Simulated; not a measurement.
# Cd: varying the input, part 2 of 2

Aim: change settings of a sound input for Cd at random, sound and unsound, see how each run ends, and step back from each failure until it runs.

DFT PBE, scalar-relativistic, plane waves, PAW for the reference; the trials change it, as their inputs show.

These settings were drawn at random to show what each does; none of the numbers is a converged property of the crystal.

The input of step 2, to which the differences refer:

```yaml
crystal:
  lattice:
    - [1.6080291515, 0.9283960635, 2.44928741]
    - [-1.6080291515, 0.9283960635, 2.44928741]
    - [0.0, -1.856792127, 2.44928741]
  atoms:
    - { symbol: Cd, position: [0.0, 0.0, 0.0] }
basis:
  ecutwfc: 420
kpoints:
  mp_grid: { grid: [9, 9, 9] }
hamiltonian:
  xc: pbe
scf:
  occupations: { method: gaussian, width: 0.1 }
output:
  forces: true
  stress: true
  eigenvalues: true
```

### 5 Trial 2, with the task set back

Input file input.yaml:

```yaml
crystal:
  lattice:
    - [1.6395671417, 0.9466045306, 2.497324849]
    - [-1.6395671417, 0.9466045306, 2.497324849]
    - [0.0, -1.8932090612, 2.497324849]
  atoms:
    - { symbol: Cd, position: [0.0, 0.0, 0.0] }
basis:
  ecutwfc: "14 Ha"
kpoints:
  mp_grid: { kspacing: 1.4 }
hamiltonian:
  xc: pbe
scf:
  occupations: { method: cold, width: 0.64 }
  max_iter: 40
output:
  forces: true
  stress: true
  eigenvalues: true
```

Launch:

```bash
dft run input.yaml --threads 1 --pin off --max-ram 1331MiB --backend cpu --events-out ev --progress --plain --runs-dir out
```

The program printed (excerpt; [...] marks lines left out):

```text
Warning: basis.ecutwfc = 380.959407443832 eV is below the records' recommended 420 eV, and the density's cutoff is lower with it unless basis.ecutrho_ratio is high enough to keep the records' density cutoff: compare with a run at a higher cutoff
Warning: RAYON_NUM_THREADS=1 ignored (pool sized by the plan → 1); use --threads N
[...]
Pseudopotentials: kind: paw
Pseudopotential: Cd, paw, valence charge 20, recommended cutoff 420 eV (normal), Cd.paw
Functional definition: PBE
[...]
Crystal: 1 atoms, lattice volume = 23.255 Å³
Basis set: ecut = 380.959407443832 eV, 379 PW (Γ), exchange–correlation on 40×40×40 points (8 copies of the dense FFT grid, shifted against one another)
Bands: 14, of which v1, the nominal top of the filled ones, is band 10 counted from 1 (9 counted from 0)
Symmetry: 12 space group operations
Space group: R-3m (ITA 166), of the structure as read, at distance tolerance 2.9e-5 Å
k-points: 4 of 8
[...]
SCF converged after 6 iterations
Stability not checked: this state was not tested for a lower state beside it, because cold or Methfessel-Paxton smearing, or corrected tetrahedra, fill the levels in a way that the test cannot read (fill_not_monotonic; see scf.lower_state_search)
Free energy (F): -8253.099095 eV
[...]
E sigma→0 (E₀):  -8253.117707 eV
Entropy (-TS):   0.055836 eV (55.836 meV/atom)
Fermi energy:    12.036444 eV
Step filling:    the computed levels leave a gap of 1.0289 eV = 1.6 smearing widths at the electron count; against every level under it full and every level over it empty, smearing changes F+E_penalty+E_count by +62.751 meV and its σ→0 estimate by +44.139 meV
[...]
--- Forces (eV/Å), atoms counted from 1 ---
  atom   1  Cd    -0.00000000    -0.00000000     0.00000000
[...]
--- Stress (GPa, compression-positive) ---
       10.400080      -0.000000      -0.000000
       -0.000000      10.400080      -0.000000
       -0.000000      -0.000000      -7.415294
  P = ⅓ Tr σ = 4.4616 GPa (44.616 kbar)
--- Band table (eV) ---
  k-point 0: bands = ["-89.5956", "-50.6546", "-50.6332", "-50.6332", "4.1980", "4.1980", "4.3703", "4.6946", "4.6946", "4.9468", "25.9588", "26.6559", "26.6559", "29.2774"]
[...]
```

Run time: 0.35 s. Hardware: 1 thread of an Arm CPU, shared host; peak memory 0.23 GiB.

It warns that the cutoff lies under the recommended one.

### 6 Trial 3

Changes to input.yaml since step 2:

```diff
@@ -14,3 +14,3 @@
 scf:
-  occupations: { method: gaussian, width: 0.1 }
+  occupations: { method: tetrahedron }
 output:
```

Launch:

```bash
dft run input.yaml --threads 1 --pin off --max-ram 1331MiB --backend cpu --events-out ev --progress --plain --runs-dir out
```

The program printed (excerpt; [...] marks lines left out):

```text
Warning: output.forces, output.stress, relax.cell or npt_langevin: where a Kohn–Sham band that disperses or a degenerate level is filled in part under the method tetrahedron, the forces or the stress that this run publishes need not agree with its energy (scf.occupations.method in the [...]
Warning: RAYON_NUM_THREADS=1 ignored (pool sized by the plan → 1); use --threads N
[...]
Pseudopotentials: kind: paw
Pseudopotential: Cd, paw, valence charge 20, recommended cutoff 420 eV (normal), Cd.paw
Functional definition: PBE
[...]
Crystal: 1 atoms, lattice volume = 21.939 Å³
Basis set: ecut = 420 eV, 435 PW (Γ), exchange–correlation on 48×48×48 points (8 copies of the dense FFT grid, shifted against one another)
Bands: 14, of which v1, the nominal top of the filled ones, is band 10 counted from 1 (9 counted from 0)
Symmetry: 12 space group operations
Space group: R-3m (ITA 166), of the structure as read, at distance tolerance 2.8e-5 Å
k-points: 85 of 729
[...]
SCF iter   1: F=—  HF=-8254.430800 eV  |F-HF|=—  |Δ(HF+E_count)|=         —  Δρ=7.05e-4  dr2=8.97e-5  ethr=1.77e-3  ⟨swp⟩=5.0  Hψ=6401  notcnv=0
[...]
SCF iter   5: F=-8254.430986 eV  HF=-8254.430986 eV  |F-HF|=1.97e-8  |Δ(HF+E_count)|=   2.92e-7  Δρ=1.05e-5  dr2=2.29e-8  ethr=5.00e-10  ⟨swp⟩=4.0  Hψ=3729  notcnv=0
[...]
SCF converged after 5 iterations
Stability not checked: this state was not tested for a lower state beside it, because cold or Methfessel-Paxton smearing, or corrected tetrahedra, fill the levels in a way that the test cannot read (fill_not_monotonic; see scf.lower_state_search)
Free energy (F): -8254.430986 eV
[...]
E sigma→0 (E₀):  -8254.430986 eV
Fermi energy:    14.329737 eV
[...]
--- Forces (eV/Å), atoms counted from 1 ---
  atom   1  Cd     0.00000000     0.00000000    -0.00000000
[...]
--- Stress (GPa, compression-positive) ---
        1.825336      -0.000000      -0.000000
       -0.000000       1.825336       0.000000
       -0.000000       0.000000       2.020665
  P = ⅓ Tr σ = 1.8904 GPa (18.904 kbar)
--- Band table (eV; the first three rows and the last of 85) ---
  k-point 0: bands = ["-88.6417", "-49.6775", "-49.6775", "-49.6657", "5.1223", "5.1223", "5.3367", "5.6176", "5.6823", "5.6823", "27.2149", "28.2243", "28.2243", "30.8667"]
[...]
```

Wall time 1.5 s (1 thread of an Arm CPU, shared host); peak memory 0.26 GiB.

The run converges in 5 SCF iterations on 85 irreducible k-points: energy 7.13 meV per atom above the reference, pressure 1.89 GPa, no gap on the mesh. It warns that forces and stress under tetrahedra may miss the energy's slope.

### 7 Trial 4

Input file input.yaml:

```yaml
crystal:
  lattice:
    - [1.6080291515, 0.9283960635, 2.44928741]
    - [-1.6080291515, 0.9283960635, 2.44928741]
    - [0.0, -1.856792127, 2.44928741]
  atoms:
    - { symbol: Cd, position: [0.0, 0.0] }
basis:
  ecutwfc: 420
kpoints:
  mp_grid: { grid: [10, 3, 9] }
hamiltonian:
  xc: pbe
  hubbard: { sites: [{ species: Cd, l: d, u_eff: 4.3 }] }
scf:
  occupations: { method: tetrahedron_uncorrected }
  n_extra_bands: 12
  max_iter: 30
  convergence: { dr2_threshold: "1e-4 eV" }
output:
  forces: true
  stress: true
  eigenvalues: true
```

Launch:

```bash
dft run input.yaml --threads 1 --pin off --max-ram 1331MiB --backend cpu --events-out ev --progress --plain --runs-dir out
```

The program printed:

```text
Error: YAML parse error: error: line 7 column 21: invalid length 2, expected an array of length 3
 --> <input>:7:21
  |
5 |     - [0.0, -1.856792127, 2.44928741]
6 |   atoms:
7 |     - { symbol: Cd, position: [0.0, 0.0] }
  |                     ^ invalid length 2, expected an array of length 3
8 | basis:
9 |   ecutwfc: 420
  |
```

Wall time 0.01 s (1 thread, shared host); peak memory 0.05 GiB.

The program refuses the input.

### 8 Trial 4, with the structure set back

Changes to input.yaml since step 7:

```diff
@@ -6,3 +6,3 @@
   atoms:
-    - { symbol: Cd, position: [0.0, 0.0] }
+    - { symbol: Cd, position: [0.0, 0.0, 0.0] }
 basis:
```

Launch:

```bash
dft run input.yaml --threads 1 --pin off --max-ram 1331MiB --backend cpu --events-out ev --progress --plain --runs-dir out
```

The program printed (excerpt; [...] marks lines left out):

```text
Warning: crystal.symmetry: narrowed to the stabiliser of the k-point mesh — unitary ops 12 → 2; excluded 10 operations that carry a point of the 10×3×9 mesh (shift [0, 0, 0]) off the mesh (the run samples exactly the mesh kpoints.mp_grid names, as under crystal.symmetry.detect: false, and [...]
Warning: scf.convergence.dr2_threshold = 1e-4 eV is looser than this run's default, which is 1e-7 eV or tighter. The error in the forces grows as the threshold's square root, so leave the key out unless less accurate forces are enough
Warning: output.stress: scf.convergence.dr2_threshold = 1e-4 eV is looser than the 1e-10 eV advised for a printed stress (1e-10 eV for each atom of the cell: 1). What an SCF threshold leaves in a stress goes as its square root, and in the free energy as the threshold itself, and one [...]
Warning: RAYON_NUM_THREADS=1 ignored (pool sized by the plan → 1); use --threads N
Cd: projections on atomic orbitals take those of the free atom [Ar 3d10] 4s2 4p6 4d10 5s2, of charge +0.00 (hamiltonian.pseudopotentials.projection_atoms); the dataset's partial waves leave at most 1.3e-5 of an orbital's norm unspanned inside its sphere
scf.n_extra_bands = 12 over 10 filled bands (N_el = 20.0): the run solves 22 bands
[...]
Pseudopotentials: kind: paw
Pseudopotential: Cd, paw, valence charge 20, recommended cutoff 420 eV (normal), Cd.paw
Functional definition: PBE
[...]
Crystal: 1 atoms, lattice volume = 21.939 Å³
Basis set: ecut = 420 eV, 435 PW (Γ), exchange–correlation on 48×48×48 points (8 copies of the dense FFT grid, shifted against one another)
Bands: 22, of which v1, the nominal top of the filled ones, is band 10 counted from 1 (9 counted from 0)
Symmetry: 2 space group operations
k-points: 136 of 270
[...]
SCF iter   1: F=—  HF=-8254.282280 eV  |F-HF|=—  |Δ(HF+E_count)|=         —  Δρ=2.32e-2  dr2=1.47e-1  ethr=7.35e-4  ⟨swp⟩=2.8  Hψ=18070  notcnv=0
[...]
SCF iter   5: F=-8254.246717 eV  HF=-8254.246717 eV  |F-HF|=2.40e-7  |Δ(HF+E_count)|=   1.97e-5  Δρ=6.81e-5  dr2=5.28e-7  ethr=5.00e-7  ⟨swp⟩=3.3  Hψ=11573  notcnv=0
[...]
SCF converged after 5 iterations
Free energy (F): -8254.246717 eV
[...]
E sigma→0 (E₀):  -8254.246717 eV
Entropy (-TS):   -0.000715 eV (-0.715 meV/atom)
Fermi energy:    14.383203 eV
[...]
--- Forces (eV/Å), atoms counted from 1 ---
  atom   1  Cd     0.00000000     0.00000000     0.00000000
[...]
--- Stress (GPa, compression-positive) ---
        4.030593       0.718992       2.762109
        0.718992       4.730997      -1.402346
        2.762111      -1.402347       2.899731
  P = ⅓ Tr σ = 3.8871 GPa (38.871 kbar)
--- Band table (eV; the first three rows and the last of 136) ---
[... band rows left out ...]
[...]
Occupation matrices written to <dir>
```

Wall time 4.3 s (1 thread of an Arm CPU, shared host); peak memory 0.3 GiB.

The run converges in 5 SCF iterations on 136 irreducible k-points: pressure 3.89 GPa, no gap on the mesh. It warns that the count of filled bands differs between k-points; that the SCF threshold is loose for the forces; that the mesh lowers the symmetry; that the typed SCF threshold is loose for the stress. Under a U the state reached may not be the lowest.

### 9 Results

What follows sums up all 2 parts.

| trial | keys drawn | first outcome | set back | last run, energy against the reference (per atom) | its CPU time |
| --- | --- | --- | --- | --- | --- |
| 1 | the Hubbard term, the SCF limits | converged | none | n/a | 2.7 s |
| 2 | the structure, the wavefunction cutoff, the SCF limits, the k-points, the occupations, the task | not converged | the task | 1.32 eV | 0.34 s |
| 3 | the occupations | converged | none | 7.13 meV | 1.5 s |
| 4 | the Hubbard term, the band count, the structure, the SCF limits, the k-points, the occupations | refused | the structure | n/a | 4.3 s |

Of the 4 drawn inputs in this table 2 converged at once. Energies (at zero smearing) are compared only where functional, U, dispersion, potentials, charge, fields and number of atoms are the reference's. The inputs are trials, many of them unsound on purpose. Their numbers show the effect of the settings and aren't properties of the material.
